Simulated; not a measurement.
**BClH4SSi: inputs that go wrong**

Aim: try 3 inputs for BClH4SSi as typed, read how each ends, and find what has to change.

Computed with an electronic-structure code, Gaussian basis. Level: the settings change from run to run.

**1. The geometry**

An earlier PBE0-D4 in a triple-zeta def2 set relaxation fixed the geometry.

SMILES `S[SiH2]BCl`, 8 atoms, charge 0, spin multiplicity 1.

Atoms are counted from 1 here; the program's logs count them from 0.

Bond lengths: S1–Si2 2.153 Å, S1–H5 1.344 Å, Si2–B3 2.008 Å, Si2–H6 1.485 Å, Si2–H7 1.487 Å, B3–Cl4 1.743 Å, B3–H8 1.193 Å. Angles: Si2–S1–H5 94.3°, S1–Si2–B3 102.6°, S1–Si2–H6 104.2°, S1–Si2–H7 111.7°, B3–Si2–H6 113.9°, B3–Si2–H7 114.0°, H6–Si2–H7 109.7°, Si2–B3–Cl4 119.0°, Si2–B3–H8 124.2°, Cl4–B3–H8 116.5°.

As a file:

```xyz
8

S    -1.4608    1.4707    0.0021
Si    0.4944    0.6437    0.3584
B     0.1877   -1.3263    0.1215
Cl    0.2434   -2.0043   -1.4830
H    -1.5565    0.9701   -1.2418
H     0.8096    1.0411    1.7539
H     1.5091    1.2140   -0.5672
H    -0.1347   -2.0660    1.0003
```

**2. Try 1**

Contents of in.yaml:

```yaml
crystal:
  periodic: [false, false, false]
  atoms:
    - {symbol: S, position_ang: [-1.460757, 1.470682, 0.002130]}
    - {symbol: Si, position_ang: [0.494356, 0.643669, 0.358373]}
    - {symbol: B, position_ang: [0.187747, -1.326284, 0.121536]}
    - {symbol: Cl, position_ang: [0.243380, -2.004320, -1.483032]}
    - {symbol: H, position_ang: [-1.556511, 0.970120, -1.241846]}
    - {symbol: H, position_ang: [0.809579, 1.041122, 1.753907]}
    - {symbol: H, position_ang: [1.509095, 1.213969, -0.567233]}
    - {symbol: H, position_ang: [-0.134690, -2.065958, 1.000263]}
basis:
  gaussian: {orbitals: def2-TZVPD}
hamiltonian: {xc: {name: TPSS}}
accuracy: high
scf: {lower_state_search: light}
```

Started as:

```console
dft run in.yaml --threads 2 --pin off --events-out ev --progress --plain --max-ram 4352MiB
```

The log of the run:

```text
Error: YAML parse error: error: line 14 column 19: hamiltonian.xc: no functional is named "TPSS"; the names, which are not case-sensitive, are SVWN5, SPW92, PBE, PBE0, PBEsol, revPBE, revPBE0, RPBE, rPW86-PBE, HSE06, wPBEh, LC-wPBE, HISS, HF, BLYP, B3LYP, B3LYP5, BHLYP, CAM-B3LYP, r2SCAN, r2SCANh, r2SCAN0, r2SCAN50, B97, wB97, wB97X, wB97X-V, B97M-V, wB97M-V, B2PLYP, B2GP-PLYP, PBE0-DH, PBE-QIDH
  --> <input>:14:19
   |
12 | basis:
13 |   gaussian: {orbitals: def2-TZVPD}
14 | hamiltonian: {xc: {name: TPSS}}
   |                   ^ hamiltonian.xc: no functional is named "TPSS"; the names, which are not case-sensitive, are SVWN5, SPW92, PBE, PBE0, PBEsol, revPBE, revPBE0, RPBE, rPW86-PBE, HSE06, wPBEh, LC-wPBE, HISS, HF, BLYP, B3LYP, B3LYP5, BHLYP, CAM-B3LYP, r2SCAN, r2SCANh, r2SCAN0, r2SCAN50, B97, wB97, wB97X, wB97X-V, B97M-V, wB97M-V, B2PLYP, B2GP-PLYP, PBE0-DH, PBE-QIDH
15 | accuracy: high
16 | scf: {lower_state_search: light}
   |
```

Run time: 0.05 s. Hardware: 2 threads of AMD EPYC 9R14, shared host.

What is wrong: Refused before any calculation. The method's name isn't one that the program takes here. Cure: name a functional that the program knows.

**3. Try 2**

Contents of in.yaml:

```yaml
crystal:
  periodic: [false, false, false]
  atoms:
    - {symbol: S, position_ang: [-1.490708, 1.437180, -0.027090]}
    - {symbol: Si, position_ang: [0.483990, 0.669047, 0.365513]}
    - {symbol: B, position_ang: [0.217657, -1.278305, 0.065317]}
    - {symbol: Cl, position_ang: [0.209878, -1.989127, -1.525793]}
    - {symbol: H, position_ang: [-1.597550, 0.950965, -1.233486]}
    - {symbol: H, position_ang: [0.832657, 1.042789, 1.751475]}
    - {symbol: H, position_ang: [1.477991, 1.231857, -0.591258]}
    - {symbol: H, position_ang: [-0.076641, -2.089433, 1.019333]}
basis:
  gaussian: {orbitals: def2-mTZVP, final_grid: {core_spheres: 1, valence_spheres: 1, degree: 5}}
hamiltonian: {xc: {name: wB97M-V}}
output: {forces: true}
```

The command is unchanged.

The log of the run, cut to the lines that bear on the results:

```text
Functional definition: wB97M-V
  name "wB97M-V"
  cite "Mardirossian & Head-Gordon, J. Chem. Phys. 144, 214110 (2016) doi:10.1063/1.4952647"
  cite "Becke, J. Chem. Phys. 107, 8554 (1997) doi:10.1063/1.475007"
  cite "Vydrov & Van Voorhis, J. Chem. Phys. 133, 244103 (2010) doi:10.1063/1.3521275"
  # Of w^i u^j: cxij and so on, Table III.
[...]
  gx(w, u) = 1 - cx + cx01*u + cx10*w
  gss(w, u) = css00 + css04*u^4 + css10*w + css20*w^2 + css43*w^4*u^3
  gos(w, u) = cos00 + cos10*w + (cos20 + cos21*u)*w^2 + (cos60 + cos61*u)*w^6
[...]
      + integral(e_c_pw_mod_opposite_spin*gos(b97_w_opposite, b97_u_opposite)) + vv10(b, c)
881 factors; integrals over basis functions are off by at most 9.8e-4 eV
280 factors; integrals over basis functions are off by at most 7.7e-6 eV
[...]
mean field -31967.80236296 eV, -1174.7950682841 hartree, gradient 7.2e-5 eV, S^2 0.000000; 0 other end points of the search recorded, 0 dependent functions left out
[...]
reference -31967.80263123 eV, -1174.7950781428 hartree; 28, 28 occupied and 69, 69 virtual orbitals, 881 factors
Total energy: -31967.80263123 eV, -1174.7950781428 hartree
Atom 0 at    -1.490708     1.437180    -0.027090 Å, force     2.641735     1.294910     4.924287 eV/Å
Atom 1 at     0.483990     0.669047     0.365513 Å, force    -2.305683    -2.159692    -1.309914 eV/Å
Atom 2 at     0.217657    -1.278305     0.065317 Å, force    -0.185680    -0.218977    -0.421631 eV/Å
Atom 3 at     0.209878    -1.989127    -1.525793 Å, force     0.121969     1.720065     3.001475 eV/Å
Atom 4 at    -1.597550     0.950965    -1.233486 Å, force    -0.358054    -2.021196    -4.323385 eV/Å
Atom 5 at     0.832657     1.042789     1.751475 Å, force    -0.158818    -0.157178    -0.435162 eV/Å
Atom 6 at     1.477991     1.231857    -0.591258 Å, force    -0.375203    -0.213601     0.441567 eV/Å
Atom 7 at    -0.076641    -2.089433     1.019333 Å, force     0.619732     1.755669    -1.877236 eV/Å
Dipole moment:     0.217493    -0.091974    -0.047372 e Å
```

Run time: 3.6 s. Hardware: 2 threads of AMD EPYC 9R14, shared host.

What is wrong: It ended without an error, which proves nothing about the input. The integration grid is far too coarse. Its coordinates are also moved off the relaxed structure. Its energy carries the error of the grid. To mend it, drop final_grid and take the default grid.

**4. Try 3**

Contents of in.yaml:

```yaml
crystal:
  periodic: [false, false, false]
  atoms:
    - {symbol: S, position_ang: [-1.460757, 1.470682, 0.002130]}
    - {symbol: D, position_ang: [0.494356, 0.643669, 0.358373]}
    - {symbol: B, position_ang: [0.187747, -1.326284, 0.121536]}
    - {symbol: Cl, position_ang: [0.243380, -2.004320, -1.483032]}
    - {symbol: H, position_ang: [-1.556511, 0.970120, -1.241846]}
    - {symbol: H, position_ang: [0.809579, 1.041122, 1.753907]}
    - {symbol: H, position_ang: [1.509095, 1.213969, -0.567233]}
    - {symbol: H, position_ang: [-0.134690, -2.065958, 1.000263]}
basis:
  gaussian: {orbitals: pcseg-2, nuclear_model: gaussian}
total_charge: -1
magnetization: {spin_polarized: true, initial_magnetization: 1}
hamiltonian: {xc: {name: r2SCANh}, pseudopotentials: {relativity: none}}
output: {forces: true}
```

Same command.

The log of the run:

```text
Error: YAML parse error: error: line 5 column 16: `D` is not an element symbol (H … Og, case-exact)
 --> <input>:5:16
  |
3 |   atoms:
4 |     - {symbol: S, position_ang: [-1.460757, 1.470682, 0.002130]}
5 |     - {symbol: D, position_ang: [0.494356, 0.643669, 0.358373]}
  |                ^ `D` is not an element symbol (H … Og, case-exact)
6 |     - {symbol: B, position_ang: [0.187747, -1.326284, 0.121536]}
7 |     - {symbol: Cl, position_ang: [0.243380, -2.004320, -1.483032]}
  |
```

Wall time 0.05 s (2 threads of AMD EPYC 9R14, shared host).

Diagnosis: The program refused the input. An element symbol is wrong. It also asks for charge -1 and multiplicity 2, another species or state than the molecule above. Cure: correct the symbol, and set charge and spin to those of the species named.

**5. How the tries ended**

```tsv
try	level	ended	cause	time
1	TPSS/def2-TZVPD	refused	the method's name isn't one that the program takes here	0.05 s
2	wB97M-V/def2-mTZVP	converged	the integration grid is far too coarse	3.6 s
3	r2SCANh/pcseg-2	refused	an element symbol is wrong	0.05 s
```

In words: 2 refused, 1 converged. A refusal costs next to no computing time. The dangerous case is the input that converges on a wrong geometry, charge, spin, basis or grid: often only a look at the input shows it.
